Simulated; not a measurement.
# Excited configurations of As

Aim: excitation energies and quantum defects of the outer electron of As, by total-energy differences.

The numbers are computed with a radial shooting solver on a logarithmic mesh, Libxc functionals (Dirac Kohn-Sham, BLYP, spin-unpolarised, spherical densities, finite nucleus; open shells fill j = l - 1/2 first), except any that are marked as measured or tabulated.

3 further runs of the same task are left out: 3 that didn't finish.

## 1. The system

| Item | Value |
| --- | --- |
| element | arsenic (Z = 33) |
| charge | 0 |
| electrons | 33 |
| configuration | [Ar] 3d10 4s2 4p3 |
| nuclear rms radius | 4.0968 fm |

## 2. Ground configuration: [Ar] 3d10 4s2 4p3

Settings of this run:

```text
Z 33
configuration [Ar] 3d10 4s2 4p3
relativity Dirac
functional b88,lyp
spin unpolarised
j_filling energy
nucleus finite rms 4.0968 fm
c 137.035999084
```

## 3. The ion: [Ar] 3d10 4s2 4p2

Input: that of step 2 with these lines changed.

```diff
@@ -1,3 +1,3 @@
 Z 33
-configuration [Ar] 3d10 4s2 4p3
+configuration [Ar] 3d10 4s2 4p2
 relativity Dirac
```

## 4. Outer electron in 4d: [Ar] 3d10 4s2 4p2 4d1

Input: that of step 3 with these lines changed.

```diff
@@ -1,3 +1,3 @@
 Z 33
-configuration [Ar] 3d10 4s2 4p2
+configuration [Ar] 3d10 4s2 4p2 4d1
 relativity Dirac
```

## 5. Outer electron in 6s: [Ar] 3d10 4s2 4p2 6s1

Input: that of step 4 with these lines changed.

```diff
@@ -1,3 +1,3 @@
 Z 33
-configuration [Ar] 3d10 4s2 4p2 4d1
+configuration [Ar] 3d10 4s2 4p2 6s1
 relativity Dirac
```

## 6. Outer electron in 7d: [Ar] 3d10 4s2 4p2 7d1

Input: that of step 5 with these lines changed.

```diff
@@ -1,3 +1,3 @@
 Z 33
-configuration [Ar] 3d10 4s2 4p2 6s1
+configuration [Ar] 3d10 4s2 4p2 7d1
 relativity Dirac
```

## 7. Outer electron in 7f: [Ar] 3d10 4s2 4p2 7f1

Input: that of step 6 with these lines changed.

```diff
@@ -1,3 +1,3 @@
 Z 33
-configuration [Ar] 3d10 4s2 4p2 7d1
+configuration [Ar] 3d10 4s2 4p2 7f1
 relativity Dirac
```

**Question.** What will these runs give? Wanted: for each run, outer orbital; excitation; binding; n*; quantum defect; <r>.

**Answer**, as computed:

```csv
outer orbital,excitation (eV),binding (eV),n*,quantum defect,<r> (bohr)
4d,7.089,1.771,2.772,1.228,8.357
6s,7.189,1.672,2.853,3.147,12.78
7d,8.281,0.580,4.845,2.155,36.15
7f,8.463,0.397,5.855,1.145,61.98
```

In words: Binding is E(ion) − E, and n* = 1/√(2·binding) in atomic units. The Δ-SCF energy to the ion that was run is 8.860 eV (NIST's first ionisation energy, to the ion's ground state: 9.789 eV, measured). Mean quantum defects: d 1.69, s 3.15, f 1.15. They fall with l, since high-l orbitals stay out of the core. Self-interaction in the functional shifts them, so they are the method's values and not measured ones. Spin polarisation and multiplet splitting are left out, so open shells lie too high by an amount that depends on their filling.

**Sources of the measured values.**

From NIST: ionisation energy of As 9.78855 eV.

Timing: 6 timed runs behind this took 0.11 to 0.24 s of wall time each (median 0.14 s), on one thread (processor not recorded).
